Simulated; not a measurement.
# MgO2: biaxial against axial strain, part 3 of 3

The task, for MgO2: strain the cell in the xy plane and along z independently.

DFT PBEsol, scalar-relativistic, plane waves, PAW. Earlier steps stand in the parts before.

**22. p = 0.080, q = -0.040**

File input.yaml:

```yaml
crystal:
  lattice:
    - [1.7331418973, 1.000629941, 3.3542197199]
    - [-1.7331418973, 1.000629941, 3.3542197199]
    - [0.0, -2.0012598819, 3.3542197199]
  atoms:
    - { symbol: Mg, position: [0.0, 0.0, 0.0] }
    - { symbol: O, position: [0.428786, 0.428786, 0.428786] }
    - { symbol: O, position: [0.571214, 0.571214, 0.571214] }
basis:
  ecutwfc: 420
kpoints:
  mp_grid: { grid: [12, 12, 12] }
hamiltonian:
  xc: pbesol
scf:
  occupations: { method: gaussian, width: 0.05 }
output:
  forces: true
  stress: true
  eigenvalues: true
  write_density: true
  write_potential: true
  elf: true
  volumetric_format: npy
```

The run is started by

```bash
$ dft run input.yaml --threads 1 --pin off --max-ram 2560MiB --backend cpu --events-out ev --progress --plain --runs-dir out
```

What it wrote:

```text
[... 31 lines left out ...]
SCF 1 converged in 6 iterations: F = -3033.238467 eV  dr2 = 5.36e-9
SCF converged after 6 iterations
Free energy (F): -3033.238467 eV
Harris-Foulkes:  -3033.238467 eV  (|F-HF|=6.67e-9)
Internal energy: -3033.238467 eV  (E = F + TS)
E sigma→0 (E₀):  -3033.238467 eV
Fermi energy:    6.923604 eV
--- Per-component energies (eV) ---
  E_band       = -378.389242
  E_kinetic    = 423.496849
  E_local      = -2238.120901  (includes V_loc(G=0)·N_el)
  E_nonlocal   = 192.688110
  E_hartree    = 782.205293
  E_xc         = -173.571667
  E_vxc        = -223.056850  (∫ρ·V_xc dr)
  E_paw        = -585.363292  (= ΣΔE_a)
  E_vpaw       = -97.811796  (= ΣTr[D̂ρ^β])
  E_aug_tail   = 0.004772  (compensation charges beyond the density's cutoff)
  E_ewald      = -1434.707068
  E_core_change = 0.129438  (= ΣΔE_core)
  E_smearing   = -0.000000  (= −TS)
  E_closure    = 0.000000  (closes the sum)
  Σ components = -3033.238467   (vs F -3033.238467, Δ=0.00e0)
--- Forces (eV/Å), atoms counted from 1 ---
  atom   1  Mg    -0.00000000     0.00000000     0.00000000
  atom   2  O      0.00000000    -0.00000000    -1.79593656
  atom   3  O      0.00000000     0.00000000     1.79593656
  max |Σ_I F_I| component: 9.25e-18 eV/Å
--- Stress (GPa, compression-positive) ---
      -18.958597       0.000000       0.000000
        0.000000     -18.958597       0.000000
        0.000000       0.000000      10.080400
  P = ⅓ Tr σ = -9.2789 GPa (-92.789 kbar)
--- Band table (eV; the first three rows and the last of 189) ---
  k-point 0: bands = ["-68.4363", "-35.4327", "-35.3484", "-35.3484", "-16.1596", "-8.3832", "-1.9474", "1.6478", "1.6478", "4.8409", "4.8409", "8.6144", "11.1760", "17.5551", "18.4336"]
  k-point 1: bands = ["-68.4363", "-35.4326", "-35.3493", "-35.3486", "-16.1399", "-8.4090", "-1.9079", "1.5028", "1.6356", "4.8093", "4.8350", "8.8206", "11.1922", "17.4312", "17.8217"]
  k-point 2: bands = ["-68.4362", "-35.4325", "-35.3517", "-35.3491", "-16.0855", "-8.4791", "-1.7967", "1.1252", "1.6026", "4.7242", "4.8311", "9.3702", "11.2206", "16.5504", "17.4743"]
  k-point 188: bands = ["-68.4362", "-35.4361", "-35.3486", "-35.3486", "-15.7796", "-9.8665", "0.5286", "1.1469", "1.1469", "5.6662", "5.6662", "8.7426", "9.1741", "14.1377", "17.2620"]
```

Wall time 5.5 s (1 thread of AMD EPYC 7R32 (Zen 2), shared host); peak memory 0.41 GiB.

The maps below are laid out on this run's own conventional cell (a, b, c = 3.466, 3.466, 10.063 Å).

Density in a lattice plane of the grid's cell (edges 3.47 and 10.06 Å, at 0.000 of the third edge), which holds Mg and O.

Ten even steps from ' ' (0.02 e/Å³) to '@' (31.41 e/Å³):
```
..              
                
                
                
                
                
                
..              
....          ..
                
....          ..
..              
                
                
                
                
                
                
..              
@@::          ::
```
Columns run along the first of these edges and rows up along the second, over one cell in 8 and 20 even steps from the bottom left corner. Atoms in the plane (fractional): Mg at (0.00, 0.00), O at (1.00, 0.43), O at (1.00, 0.57).

ELF in the same plane.

Values, 12 rows by 6 columns:
```
0.11 0.03 0.55 0.70 0.55 0.03
0.01 0.02 0.07 0.11 0.07 0.02
0.01 0.06 0.57 0.78 0.57 0.06
0.33 0.25 0.06 0.03 0.06 0.25
0.37 0.89 0.55 0.03 0.55 0.89
0.73 0.29 0.06 0.01 0.06 0.29
0.37 0.89 0.55 0.03 0.55 0.89
0.33 0.25 0.06 0.03 0.06 0.25
0.01 0.06 0.57 0.78 0.57 0.06
0.01 0.02 0.07 0.11 0.07 0.02
0.11 0.03 0.55 0.70 0.55 0.03
0.17 0.38 0.05 0.06 0.05 0.38
```
Columns run along the first of these edges and rows up along the second, over one cell in 6 and 12 even steps from the bottom left corner. Atoms in the plane (fractional): Mg at (0.00, 0.00), O at (1.00, 0.43), O at (1.00, 0.57).

Both are smooth fields of the valence electrons: close to the nuclei they are not physical.

Outside the cores ELF peaks at 0.90 in the shell around O, 0.7 Å from O; 0.73 on the O–O line, 0.7 Å from O.

**23. Point p = 0.080, q = 0.040**

File input.yaml:

```yaml
crystal:
  lattice:
    - [1.7331418973, 1.000629941, 3.6337380299]
    - [-1.7331418973, 1.000629941, 3.6337380299]
    - [0.0, -2.0012598819, 3.6337380299]
  atoms:
    - { symbol: Mg, position: [0.0, 0.0, 0.0] }
    - { symbol: O, position: [0.428786, 0.428786, 0.428786] }
    - { symbol: O, position: [0.571214, 0.571214, 0.571214] }
basis:
  ecutwfc: 420
kpoints:
  mp_grid: { grid: [12, 12, 12] }
hamiltonian:
  xc: pbesol
scf:
  occupations: { method: gaussian, width: 0.05 }
output:
  forces: true
  stress: true
  eigenvalues: true
```

The run is started by

```bash
$ dft run input.yaml --threads 1 --pin off --max-ram 2560MiB --backend cpu --events-out ev --progress --plain --runs-dir out
```

What it wrote (excerpt; [...] marks lines left out):

```text
[...]
SCF converged after 6 iterations
Free energy (F): -3033.115808 eV
[...]
E sigma→0 (E₀):  -3033.115808 eV
Fermi energy:    5.143806 eV
[...]
--- Forces (eV/Å), atoms counted from 1 ---
  atom   1  Mg    -0.00000000     0.00000000     0.00000000
  atom   2  O     -0.00000000     0.00000000     0.51578832
  atom   3  O     -0.00000000    -0.00000000    -0.51578832
[...]
--- Stress (GPa, compression-positive) ---
      -17.798888       0.000000       0.000000
        0.000000     -17.798888      -0.000000
        0.000000      -0.000000     -20.713223
  P = ⅓ Tr σ = -18.7703 GPa (-187.703 kbar)
--- Band table (eV; the first three rows and the last of 189) ---
  k-point 0: bands = ["-69.5241", "-36.4891", "-36.4495", "-36.4495", "-15.7355", "-10.0241", "-2.3082", "1.3839", "1.3839", "3.6960", "3.6960", "7.7620", "8.5368", "15.0449", "16.9501"]
[...]
```

Run time: 4.2 s. Hardware: 1 thread of AMD EPYC 7R32 (Zen 2), shared host; peak memory 0.43 GiB.

**24. Point p = -0.040, q = -0.040**

Changes to input.yaml since step 23:

```diff
@@ -2,5 +2,5 @@
   lattice:
-    - [1.7331418973, 1.000629941, 3.6337380299]
-    - [-1.7331418973, 1.000629941, 3.6337380299]
-    - [0.0, -2.0012598819, 3.6337380299]
+    - [1.5405705754, 0.8894488364, 3.3542197199]
+    - [-1.5405705754, 0.8894488364, 3.3542197199]
+    - [0.0, -1.7788976728, 3.3542197199]
   atoms:
@@ -21 +21,5 @@
   eigenvalues: true
+  write_density: true
+  write_potential: true
+  elf: true
+  volumetric_format: npy
```

The run is started by

```bash
$ dft run input.yaml --threads 1 --pin off --max-ram 2560MiB --backend cpu --events-out ev --progress --plain --runs-dir out
```

What it wrote:

```text
[... 31 lines left out ...]
SCF 1 converged in 6 iterations: F = -3033.558214 eV  dr2 = 2.89e-9
SCF converged after 6 iterations
Free energy (F): -3033.558214 eV
Harris-Foulkes:  -3033.558214 eV  (|F-HF|=8.36e-10)
Internal energy: -3033.558214 eV  (E = F + TS)
E sigma→0 (E₀):  -3033.558214 eV
Fermi energy:    9.460180 eV
--- Per-component energies (eV) ---
  E_band       = -324.070894
  E_kinetic    = 430.524903
  E_local      = -2052.312521  (includes V_loc(G=0)·N_el)
  E_nonlocal   = 193.252179
  E_hartree    = 713.349957
  E_xc         = -175.940972
  E_vxc        = -226.266206  (∫ρ·V_xc dr)
  E_paw        = -584.918412  (= ΣΔE_a)
  E_vpaw       = -95.974168  (= ΣTr[D̂ρ^β])
  E_aug_tail   = 0.004837  (compensation charges beyond the density's cutoff)
  E_ewald      = -1557.647623
  E_core_change = 0.129438  (= ΣΔE_core)
  E_smearing   = -0.000000  (= −TS)
  E_closure    = 0.000000  (closes the sum)
  Σ components = -3033.558214   (vs F -3033.558214, Δ=0.00e0)
--- Forces (eV/Å), atoms counted from 1 ---
  atom   1  Mg     0.00000000     0.00000000    -0.00000000
  atom   2  O     -0.00000000    -0.00000000    -0.33605591
  atom   3  O      0.00000000     0.00000000     0.33605591
  max |Σ_I F_I| component: 5.55e-17 eV/Å
--- Stress (GPa, compression-positive) ---
       11.434783       0.000000       0.000000
        0.000000      11.434783      -0.000000
        0.000000      -0.000000      19.992412
  P = ⅓ Tr σ = 14.2873 GPa (142.873 kbar)
--- Band table (eV; the first three rows and the last of 189) ---
  k-point 0: bands = ["-64.9028", "-31.8725", "-31.8339", "-31.8339", "-14.4950", "-6.5469", "-0.6699", "4.0973", "4.0973", "6.9484", "6.9484", "12.8472", "13.3961", "20.9982", "22.8020"]
  k-point 1: bands = ["-64.9025", "-31.8720", "-31.8380", "-31.8347", "-14.4542", "-6.5770", "-0.6083", "3.8728", "4.0671", "6.8899", "6.9156", "13.0549", "13.4942", "20.9912", "22.3631"]
  k-point 2: bands = ["-64.9017", "-31.8705", "-31.8490", "-31.8369", "-14.3406", "-6.6583", "-0.4391", "3.2981", "3.9858", "6.7611", "6.8279", "13.2347", "14.0764", "20.8087", "21.4006"]
  k-point 188: bands = ["-64.9026", "-31.8810", "-31.8340", "-31.8340", "-13.8984", "-8.6889", "2.6032", "3.4748", "3.4748", "7.9456", "7.9456", "10.9742", "12.8178", "18.4694", "22.7494"]
```

It took 4.8 s on 1 thread of AMD EPYC 7R32 (Zen 2), shared host; peak memory 0.41 GiB.

The maps below are laid out on this run's own conventional cell (a, b, c = 3.081, 3.081, 10.063 Å).

Density in a lattice plane of the grid's cell (edges 3.08 and 10.06 Å, at 0.000 of the third edge), which holds Mg and O.

Ten even steps from '0' (0.03 e/Å³) to '9' (31.39 e/Å³):
```
10000000
00000000
00000000
00000000
00000000
00000000
00000000
11000001
11000001
00000000
11000001
11000001
00000000
00000000
00000000
00000000
00000000
00000000
10000000
93000003
```
Columns run along the first of these edges and rows up along the second, over one cell in 8 and 20 even steps from the bottom left corner. Atoms in the plane (fractional): Mg at (0.00, 0.00), O at (1.00, 0.43), O at (1.00, 0.57).

ELF in the same plane.

Ten even steps from ' ' (0.01) to '@' (0.85):
```
==--  ++**++  --
    --%%@@%%--  
      ::::::    
    ..==++==..  
    ==%%@@%%==  
      ......    
++++--      --++
**@@@@--  --@@@@
--%%%%--  --%%%%
%%++..      ..++
--%%%%--  --%%%%
**@@@@--  --@@@@
++++--      --++
      ......    
    ==%%@@%%==  
    ..==++==..  
      ::::::    
    --%%@@%%--  
==--  ++**++  --
::==          ==
```
Columns run along the first of these edges and rows up along the second, over one cell in 8 and 20 even steps from the bottom left corner. Atoms in the plane (fractional): Mg at (0.00, 0.00), O at (1.00, 0.43), O at (1.00, 0.57).

Both are smooth fields of the valence electrons: close to the nuclei they are not physical.

The highest ELF values outside the cores: 0.90 on the O–Mg line, 0.7 Å from O; 0.90 in the shell around O, 0.6 Å from O; 0.89 beside O, off the lines to its neighbours, 0.6 Å from O.

**25. At p = -0.040, q = 0.040**

File input.yaml:

```yaml
crystal:
  lattice:
    - [1.5405705754, 0.8894488364, 3.6337380299]
    - [-1.5405705754, 0.8894488364, 3.6337380299]
    - [0.0, -1.7788976728, 3.6337380299]
  atoms:
    - { symbol: Mg, position: [0.0, 0.0, 0.0] }
    - { symbol: O, position: [0.428786, 0.428786, 0.428786] }
    - { symbol: O, position: [0.571214, 0.571214, 0.571214] }
basis:
  ecutwfc: 420
kpoints:
  mp_grid: { grid: [12, 12, 12] }
hamiltonian:
  xc: pbesol
scf:
  occupations: { method: gaussian, width: 0.05 }
output:
  forces: true
  stress: true
  eigenvalues: true
```

The run is started by

```bash
$ dft run input.yaml --threads 1 --pin off --max-ram 2560MiB --backend cpu --events-out ev --progress --plain --runs-dir out
```

What it wrote (excerpt; [...] marks lines left out):

```text
[...]
SCF converged after 6 iterations
Free energy (F): -3033.497900 eV
[...]
E sigma→0 (E₀):  -3033.497900 eV
Fermi energy:    7.123927 eV
[...]
--- Forces (eV/Å), atoms counted from 1 ---
  atom   1  Mg    -0.00000000     0.00000000    -0.00000000
  atom   2  O     -0.00000000     0.00000000     1.55307994
  atom   3  O     -0.00000000     0.00000000    -1.55307994
[...]
--- Stress (GPa, compression-positive) ---
        7.744116       0.000000       0.000000
        0.000000       7.744116      -0.000000
        0.000000      -0.000000     -24.182065
  P = ⅓ Tr σ = -2.8979 GPa (-28.979 kbar)
--- Band table (eV; the first three rows and the last of 189) ---
  k-point 0: bands = ["-66.2437", "-33.1884", "-33.1884", "-33.1779", "-14.2289", "-8.3824", "-1.1342", "3.7142", "3.7142", "5.7345", "5.7345", "10.5646", "11.8870", "18.3636", "19.9486"]
[...]
```

Run time: 3.8 s. Hardware: 1 thread of AMD EPYC 7R32 (Zen 2), shared host; peak memory 0.4 GiB.

**26. Point p = 0.040, q = -0.040**

Changes to input.yaml since step 25:

```diff
@@ -2,5 +2,5 @@
   lattice:
-    - [1.5405705754, 0.8894488364, 3.6337380299]
-    - [-1.5405705754, 0.8894488364, 3.6337380299]
-    - [0.0, -1.7788976728, 3.6337380299]
+    - [1.6689514567, 0.9635695728, 3.3542197199]
+    - [-1.6689514567, 0.9635695728, 3.3542197199]
+    - [0.0, -1.9271391455, 3.3542197199]
   atoms:
```

The run is started by

```bash
$ dft run input.yaml --threads 1 --pin off --max-ram 2560MiB --backend cpu --events-out ev --progress --plain --runs-dir out
```

What it wrote (excerpt; [...] marks lines left out):

```text
Warning: RAYON_NUM_THREADS=1 ignored (pool sized by the plan → 1); use --threads N
[...]
[... 4 set-up lines as earlier in the session ...]
[...]
Crystal: 3 atoms, lattice volume = 32.365 Å³
[...]
  atom   3  O     -0.00000000     0.00000000     1.45588943
[...]
--- Stress (GPa, compression-positive) ---
      -12.531330       0.000000       0.000000
        0.000000     -12.531330       0.000000
        0.000000       0.000000      12.161116
  P = ⅓ Tr σ = -4.3005 GPa (-43.005 kbar)
--- Band table (eV; the first three rows and the last of 189) ---
  k-point 0: bands = ["-67.3406", "-34.3294", "-34.2589", "-34.2589", "-15.6712", "-7.8434", "-1.5861", "2.3431", "2.3431", "5.4338", "5.4338", "9.8570", "11.8187", "18.5710", "19.8126"]
[...]
```

Wall time 3.9 s (1 thread of AMD EPYC 7R32 (Zen 2), shared host); peak memory 0.41 GiB.

**27. p = 0.040, q = 0.040**

Changes to input.yaml since step 26:

```diff
@@ -2,5 +2,5 @@
   lattice:
-    - [1.6689514567, 0.9635695728, 3.3542197199]
-    - [-1.6689514567, 0.9635695728, 3.3542197199]
-    - [0.0, -1.9271391455, 3.3542197199]
+    - [1.6689514567, 0.9635695728, 3.6337380299]
+    - [-1.6689514567, 0.9635695728, 3.6337380299]
+    - [0.0, -1.9271391455, 3.6337380299]
   atoms:
```

The run is started by

```bash
$ dft run input.yaml --threads 1 --pin off --max-ram 2560MiB --backend cpu --events-out ev --progress --plain --runs-dir out
```

What it wrote (excerpt; [...] marks lines left out):

```text
[...]
SCF converged after 6 iterations
Free energy (F): -3033.378053 eV
[...]
E sigma→0 (E₀):  -3033.378053 eV
Fermi energy:    5.718496 eV
[...]
--- Forces (eV/Å), atoms counted from 1 ---
  atom   1  Mg    -0.00000000     0.00000000     0.00000000
  atom   2  O      0.00000000     0.00000000     0.74805411
  atom   3  O      0.00000000    -0.00000000    -0.74805411
[...]
--- Stress (GPa, compression-positive) ---
      -12.360682       0.000000       0.000000
        0.000000     -12.360682      -0.000000
        0.000000      -0.000000     -22.399992
  P = ⅓ Tr σ = -15.7071 GPa (-157.071 kbar)
--- Band table (eV; the first three rows and the last of 189) ---
  k-point 0: bands = ["-68.5048", "-35.4609", "-35.4368", "-35.4368", "-15.2952", "-9.5445", "-1.9801", "2.0432", "2.0432", "4.2650", "4.2650", "8.9650", "9.1250", "16.0049", "17.8401"]
[...]
```

Wall time 4.2 s (1 thread of AMD EPYC 7R32 (Zen 2), shared host); peak memory 0.43 GiB.

**28. Results of the scan**

Energy above the undisturbed cell in meV/atom; points alike by symmetry are filled in, and a dash was not computed:

```
 p \ q  -0.080  -0.040  0.000  0.040  0.080
-0.080   226.3   126.5   99.8  128.1  197.5
-0.040   113.8    28.0   11.8   48.1  123.5
 0.000    85.3     9.4    0.0   40.9  119.2
 0.040   119.0    50.2   45.0   88.0  167.1
 0.080   198.4   134.6  131.9  175.5  253.8
```

Pressure in GPa:

```csv
p \ q,-0.080,-0.040,0.000,0.040,0.080
-0.080,46.6,30.5,18.2,8.9,2.0
-0.040,27.4,14.3,4.4,-2.9,-8.3
0.000,14.0,3.2,-4.8,-10.7,-14.9
0.040,4.8,-4.3,-10.9,-15.7,-19.1
0.080,-1.6,-9.3,-14.8,-18.8,-21.5
```

Gap on the mesh in eV:

| p \ q | -0.080 | -0.040 | 0.000 | 0.040 | 0.080 |
| --- | --- | --- | --- | --- | --- |
| -0.080 | 3.91 | 2.85 | 1.89 | 1.06 | 0.35 |
| -0.040 | 3.55 | 3.03 | 2.10 | 1.30 | 0.62 |
| 0.000 | 3.11 | 3.07 | 2.23 | 1.47 | 0.82 |
| 0.040 | 2.62 | 2.79 | 2.30 | 1.59 | 0.97 |
| 0.080 | 2.09 | 2.39 | 2.28 | 1.65 | 1.07 |

**29. What came out**

The summary covers parts 1 to 3.

| quantity | value |
| --- | --- |
| highest point | 253.8 meV/atom at (p, q) = (0.080, 0.080) |
| lowest point away from the origin | 9.4 meV/atom at (0.000, -0.040) |

The undisturbed cell is the lowest computed point. At |p| = |q| = 0.080, points where p and q have the same sign cost 240.0 meV/atom on average, those of opposite sign 197.9: stretching in the plane is cheaper with a contraction along z. The gap on the mesh runs from 0.35 to 3.91 eV over the map.
